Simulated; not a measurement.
# GdSi2O: one candidate of a structure search, part 4 of 4

The task: take a trial cell of GdSi2O to zero force and stress.

DFT PBE, scalar-relativistic, plane waves, PAW. Earlier steps stand in the parts before.

## Step 5: Variant: occupations.width 0.2

Input file input.yaml:

```yaml
crystal:
  lattice:
    - [3.0095258318, 0.0, 0.0]
    - [0.0, 3.0095258318, 0.0]
    - [0.0, 0.0, 7.4262428323]
  atoms:
    - { symbol: Gd, position: [0.0, 0.0, 0.5], spin: 7.71 }
    - { symbol: Si, position: [0.5, 0.0, 0.1734803274] }
    - { symbol: Si, position: [0.0, 0.5, 0.8265196726] }
    - { symbol: O, position: [0.5, 0.5, 0.0] }
basis:
  ecutwfc: 420
kpoints:
  mp_grid: { grid: [16, 16, 6] }
hamiltonian:
  xc: pbe
scf:
  occupations: { method: gaussian, width: 0.2 }
output:
  forces: true
  eigenvalues: true
  stress: true
magnetization:
  spin_polarized: true
```

On the command line:

```bash
$ dft run input.yaml --threads 1 --pin off --max-ram 2560MiB --backend cpu --events-out ev --progress --plain --runs-dir out
```

Log:

```text
Warning: RAYON_NUM_THREADS=1 ignored (pool sized by the plan → 1); use --threads N
Engine: dft, x86_64-unknown-linux-gnu
Pseudopotentials: kind: paw
Pseudopotential: Gd, paw, valence charge 18, recommended cutoff 420 eV (normal), Gd.paw
Pseudopotential: Si, paw, valence charge 4, recommended cutoff 420 eV (normal), Si.paw
Pseudopotential: O, paw, valence charge 6, recommended cutoff 420 eV (normal), O.paw
Functional definition: PBE
  parameter kappa = 0.804
  parameter beta = 0.06672455060314922
  exchange = pbe_x(kappa = kappa, mu = beta*pi^2/3)
  correlation = pbe_c(beta = beta)
Crystal: 4 atoms, lattice volume = 67.261 Å³
Basis set: ecut = 420 eV, 1297 PW (Γ), exchange–correlation on 48×48×100 points (8 copies of the dense FFT grid, shifted against one another)
Bands: 24, of which v1, the nominal top of the filled ones, is band 16 counted from 1 (15 counted from 0)
Symmetry: 8 space group operations
Space group: P-4m2 (ITA 115), of the structure as read, at distance tolerance 4.1e-5 Å
Magnetic group: BNS 115.283 (UNI 943), of the structure as read, at distance tolerance 4.1e-5 Å
k-points: 180 of 1536 (time reversal used)
Non-local potential: Gd, projectors of the file, l = 0: 3, l = 1: 2, l = 2: 2, l = 3: 3
Non-local potential: Si, projectors of the file, l = 0: 2, l = 1: 2, l = 2: 2
Non-local potential: O, projectors of the file, l = 0: 2, l = 1: 2, l = 2: 1
PAW form: soft (Blöchl's): semilocal exchange-correlation on the pseudo side does not see the compensation charge
PAW one-centre angular grid: Gd, 590 points (default); XC on 64 Gauss nodes
PAW one-centre angular grid: Si, 110 points (default); XC on 64 Gauss nodes
PAW one-centre angular grid: O, 110 points (default); XC on 64 Gauss nodes
Initial density: superposition of atomic densities (chi_scale 0.1, normalization cell, long waves 56 % of neutral atoms (reshape's long-wave potential 1.56 eV rms, cloud 2.62 Å wide))
Starting moments: Σ|m| = 7.71 μB on 1 of 4 sites
Initial wavefunctions: pseudopotential atomic-orbital guess
Functional: x = pbe(κ = 0.804, μ = 0.2195149727645171), c = pbe(β = 0.06672455060314922)
SCF iter   1: F=—  HF=-11206.627126 eV  |F-HF|=—  |Δ(HF+E_count)|=         —  Δρ=1.87e-1 (↑1.86e-1 ↓1.87e-1)  dr2=5.15e2  dr2_m=5.59e-2  M=7.072 μB ∫|m|=7.187 μB  β_m=0.30  ethr=3.10e-3  ⟨swp⟩=5.5  Hψ=38282  notcnv=0
Mixer restart at iter 1: flushing history
preconditioner: auto → Kerker (q_TF=auto, 2.411 Å⁻¹)  [metal: Δε(μ)=0.002 eV  Ē_g=6.196 eV  σ=0.200 eV  W_gap=0.01  n_scr=16 (ndim 8)  ℏωp=22.2 eV  f_vac=0.000  D(μ)=4.29/eV (n_scr^D=48)]
spin=Collinear: Kerker preconditioning applied to the charge; magnetization (m = ρ↑ − ρ↓) channel mixes plain (no charge-response kernel on spin).
SCF iter   2: F=—  HF=-11181.397600 eV  |F-HF|=—  |Δ(HF+E_count)|=    2.52e1  Δρ=6.08e-2 (↑5.76e-2 ↓6.08e-2)  dr2=6.43e1  dr2_m=1.97e-2  M=6.860 μB ∫|m|=6.972 μB  β_m=0.32  ethr=3.10e-3  ⟨swp⟩=4.8  Hψ=28842  notcnv=0  defer=164
SCF iter   3: F=—  HF=-11176.000048 eV  |F-HF|=—  |Δ(HF+E_count)|=    5.40e0  Δρ=3.79e-2 (↑3.57e-2 ↓3.79e-2)  dr2=3.91e1  dr2_m=8.58e-3  M=6.769 μB ∫|m|=6.984 μB  β_m=0.40  ethr=3.10e-3  ⟨swp⟩=3.9  Hψ=21167  notcnv=0  defer=239
SCF iter   4: F=—  HF=-11170.843049 eV  |F-HF|=—  |Δ(HF+E_count)|=    5.16e0  Δρ=2.21e-2 (↑2.14e-2 ↓2.21e-2)  dr2=4.21e0  dr2_m=3.19e-2  M=6.788 μB ∫|m|=7.050 μB  β_m=0.70  ethr=3.10e-3  ⟨swp⟩=5.7  Hψ=25465  notcnv=0  defer=199
SCF iter   5: F=—  HF=-11170.409538 eV  |F-HF|=—  |Δ(HF+E_count)|=   4.34e-1  Δρ=1.18e-2 (↑1.18e-2 ↓1.15e-2)  dr2=2.72e-1  dr2_m=2.73e-2  M=7.017 μB ∫|m|=7.231 μB  β_m=0.74  ethr=3.10e-3  ⟨swp⟩=5.6  Hψ=24564  notcnv=0  defer=144
SCF iter   6: F=—  HF=-11170.367484 eV  |F-HF|=—  |Δ(HF+E_count)|=   4.21e-2  Δρ=1.04e-2 (↑7.54e-3 ↓1.04e-2)  dr2=3.26e-1  dr2_m=2.76e-3  M=7.144 μB ∫|m|=7.351 μB  β_m=0.66  ethr=8.49e-4  ⟨swp⟩=4.2  Hψ=23512  notcnv=0  defer=138
SCF iter   7: F=—  HF=-11170.373484 eV  |F-HF|=—  |Δ(HF+E_count)|=   6.00e-3  Δρ=5.52e-3 (↑4.06e-3 ↓5.52e-3)  dr2=1.03e-1  dr2_m=4.84e-3  M=7.200 μB ∫|m|=7.412 μB  β_m=0.83  ethr=8.49e-4  ⟨swp⟩=2.9  Hψ=19720  notcnv=0  defer=151
SCF iter   8: F=—  HF=-11170.371550 eV  |F-HF|=—  |Δ(HF+E_count)|=   1.93e-3  Δρ=1.40e-3 (↑1.40e-3 ↓1.16e-3)  dr2=7.60e-3  dr2_m=5.21e-5  M=7.254 μB ∫|m|=7.471 μB  β_m=0.89  ethr=3.23e-4  ⟨swp⟩=2.7  Hψ=17328  notcnv=0  defer=154
SCF iter   9: F=—  HF=-11170.370867 eV  |F-HF|=—  |Δ(HF+E_count)|=   6.84e-4  Δρ=6.16e-4 (↑5.86e-4 ↓6.16e-4)  dr2=2.81e-3  dr2_m=9.30e-6  M=7.259 μB ∫|m|=7.478 μB  β_m=0.95  ethr=2.38e-5  ⟨swp⟩=1.9  Hψ=12489  notcnv=0  defer=152
SCF iter  10: F=—  HF=-11170.370468 eV  |F-HF|=—  |Δ(HF+E_count)|=   3.99e-4  Δρ=8.82e-5 (↑7.86e-5 ↓8.82e-5)  dr2=1.63e-5  dr2_m=6.52e-7  M=7.261 μB ∫|m|=7.483 μB  β_m=0.97  ethr=8.77e-6  ⟨swp⟩=2.6  Hψ=12552  notcnv=0  defer=153
SCF iter  11: F=—  HF=-11170.370463 eV  |F-HF|=—  |Δ(HF+E_count)|=   4.26e-6  Δρ=4.12e-5 (↑3.06e-5 ↓4.12e-5)  dr2=3.18e-6  dr2_m=1.28e-7  M=7.263 μB ∫|m|=7.485 μB  β_m=0.97  ethr=5.11e-8  ⟨swp⟩=2.2  Hψ=14758  notcnv=0  defer=153
SCF iter  12: F=—  HF=-11170.370465 eV  |F-HF|=—  |Δ(HF+E_count)|=   1.83e-6  Δρ=1.75e-5 (↑1.03e-5 ↓1.75e-5)  dr2=6.32e-7  dr2_m=2.74e-8  M=7.262 μB ∫|m|=7.484 μB  β_m=0.98  ethr=9.92e-9  ⟨swp⟩=2.2  Hψ=13273  notcnv=0  defer=153
SCF iter  13: F=—  HF=-11170.370466 eV  |F-HF|=—  |Δ(HF+E_count)|=   4.95e-7  Δρ=3.45e-6 (↑3.39e-6 ↓3.45e-6)  dr2=3.21e-8  dr2_m=5.74e-10  M=7.262 μB ∫|m|=7.484 μB  β_m=0.99  ethr=1.98e-9  ⟨swp⟩=2.0  Hψ=14480  notcnv=0  defer=153
SCF iter  14: F=-11170.370466 eV  HF=-11170.370466 eV  |F-HF|=2.26e-9  |Δ(HF+E_count)|=   3.68e-9  Δρ=1.47e-6 (↑1.36e-6 ↓1.47e-6)  dr2=5.88e-9  dr2_m=2.44e-11  M=7.262 μB ∫|m|=7.484 μB  ethr=1.00e-10  ⟨swp⟩=8.8  Hψ=56047  notcnv=0
SCF 1 converged in 14 iterations: F = -11170.370466 eV  dr2 = 5.88e-9
SCF converged after 14 iterations
Magnetization: 7.2619 μB (19.6309 up, 12.3691 down)
Absolute magnetization: 7.4841 μB (∫|ρ↑−ρ↓|, with the PAW one-centre terms)
Spin contamination: 0.1149 ħ² per cell (⟨S²⟩ above its minimum at these occupations)
Per-site moments (μB) at R_I (Å): [(7.0740816113802545, 1.1771825092156383), (-0.014952862758038685, 0.8171297509842548), (-0.014952862758038582, 0.8171297509842548), (-0.01131210496257085, 0.8171297509842548)]
Free energy (F): -11170.370466 eV
Harris-Foulkes:  -11170.370466 eV  (|F-HF|=2.26e-9)
Internal energy: -11170.334312 eV  (E = F + TS)
E sigma→0 (E₀):  -11170.352389 eV
Entropy (-TS):   -0.036153 eV (-9.038 meV/atom)
Fermi energy:    11.684455 eV
--- Per-component energies (eV) ---
  E_band       = 8.580736
  E_kinetic    = 663.708401
  E_local      = -2932.686938  (includes V_loc(G=0)·N_el)
  E_nonlocal   = 386.170362
  E_hartree    = 1238.874773
  E_xc         = -419.451979
  E_vxc        = -443.476118  (∫ρ·V_xc dr)
  E_paw        = -7631.224674  (= ΣΔE_a)
  E_vpaw       = -142.888701  (= ΣTr[D̂ρ^β])
  E_aug_tail   = 0.002382  (compensation charges beyond the density's cutoff)
  E_ewald      = -2475.726639
  E_smearing   = -0.036153  (= −TS)
  E_closure    = 0.000000  (closes the sum)
  Σ components = -11170.370466   (vs F -11170.370466, Δ=0.00e0)
--- Forces (eV/Å), atoms counted from 1 ---
  atom   1  Gd    -0.00000000     0.00000000     0.00000000
  atom   2  Si     0.00000000     0.00000000     0.00273303
  atom   3  Si     0.00000000     0.00000000    -0.00273303
  atom   4  O      0.00000000     0.00000000     0.00000000
  max |Σ_I F_I| component: 1.39e-17 eV/Å
--- Stress (GPa, compression-positive) ---
        0.008645       0.000000       0.000000
        0.000000       0.008645       0.000000
        0.000000       0.000000       0.165881
  P = ⅓ Tr σ = 0.0611 GPa (0.611 kbar)
--- Band table (eV; the first three rows and the last of 360) ---
  k-point 0 ↑: bands = ["-33.1545", "-10.7589", "-10.5931", "-9.8205", "-9.8205", "0.8183", "3.1281", "5.0518", "5.0518", "7.3941", "7.4913", "7.4913", "7.4933", "7.5057", "7.6423", "7.6614", "7.6614", "8.4643", "10.3502", "11.1405", "14.3798", "14.6580", "14.6580", "17.2261"]
  k-point 1 ↑: bands = ["-33.1545", "-10.7783", "-10.5722", "-9.8205", "-9.8205", "0.7384", "3.3302", "5.0517", "5.0517", "7.0555", "7.4260", "7.4913", "7.4913", "7.5050", "7.6423", "7.6610", "7.6610", "8.7795", "10.2892", "11.1333", "14.3632", "14.7255", "14.7255", "17.0912"]
  k-point 2 ↑: bands = ["-33.1545", "-10.8084", "-10.5391", "-9.8205", "-9.8205", "0.6004", "3.7754", "5.0514", "5.0514", "6.4116", "7.4229", "7.4913", "7.4913", "7.5041", "7.6423", "7.6603", "7.6603", "9.2276", "10.1269", "11.1062", "14.3637", "14.8906", "14.8906", "16.6004"]
  k-point 179 ↓: bands = ["-29.6354", "-9.6657", "-9.0406", "-9.0406", "-7.9357", "2.2729", "2.2729", "3.3535", "8.5384", "8.5384", "8.6412", "9.4413", "9.6928", "11.2335", "12.4640", "12.4640", "12.7267", "12.7267", "12.9034", "12.9553", "13.0940", "13.2145", "13.2145", "15.6372"]
```

Run time: 3.4 min. Hardware: 1 thread of AMD EPYC (Zen 3), shared host; peak memory 0.82 GiB.

| run | ending | energy change | pressure (GPa) | gap (eV) | abs. moment (μB) | force (eV/Å) | cycles | time |
| --- | --- | --- | --- | --- | --- | --- | --- | --- |
| step 4 | converged | 0 | 0.0 | 0.00 | 7.50 | 0.00 | - | 14 min |
| variant | converged | +0.1 meV/atom (σ→0) | 0.1 | 0.00 | 7.48 | 0.00 | 14 | 3.4 min |

Changing the smearing leaves the energy as it was (+0.1 meV/atom).

## Step 6: Outcome

The summary covers parts 1 to 4. Changes of volume or cell count from the first structure of part 1.

| quantity | value |
| --- | --- |
| symmetry at the end (tolerance 0.05 Å) | space group P-4m2 (No. 115) |
| conventional cell | a = 3.010 Å, b = 3.010 Å, c = 7.426 Å, α = 90.00°, β = 90.00°, γ = 90.00° |
| volume | 16.82 Å³/atom |
| energy over the elements (uncorrected; H, N, O, F and Cl as molecules) | -0.38 eV/atom |
| gap on the mesh | none (metal) |
| total moment | 7.27 μB/cell |

**Reading.** The space group P-4m2 (No. 115) is kept, and the volume per atom shrinks by 3.6 % from the first guess. It lies below the elements, which doesn't yet make it stable: competing phases were not computed in this session. No finished test with a distortion of lower symmetry is shown, so the end may be a saddle point. The runs treat Gd without spin-orbit coupling. The open f shell has no Hubbard U here, which places its levels poorly. Other magnetic orders were not searched.
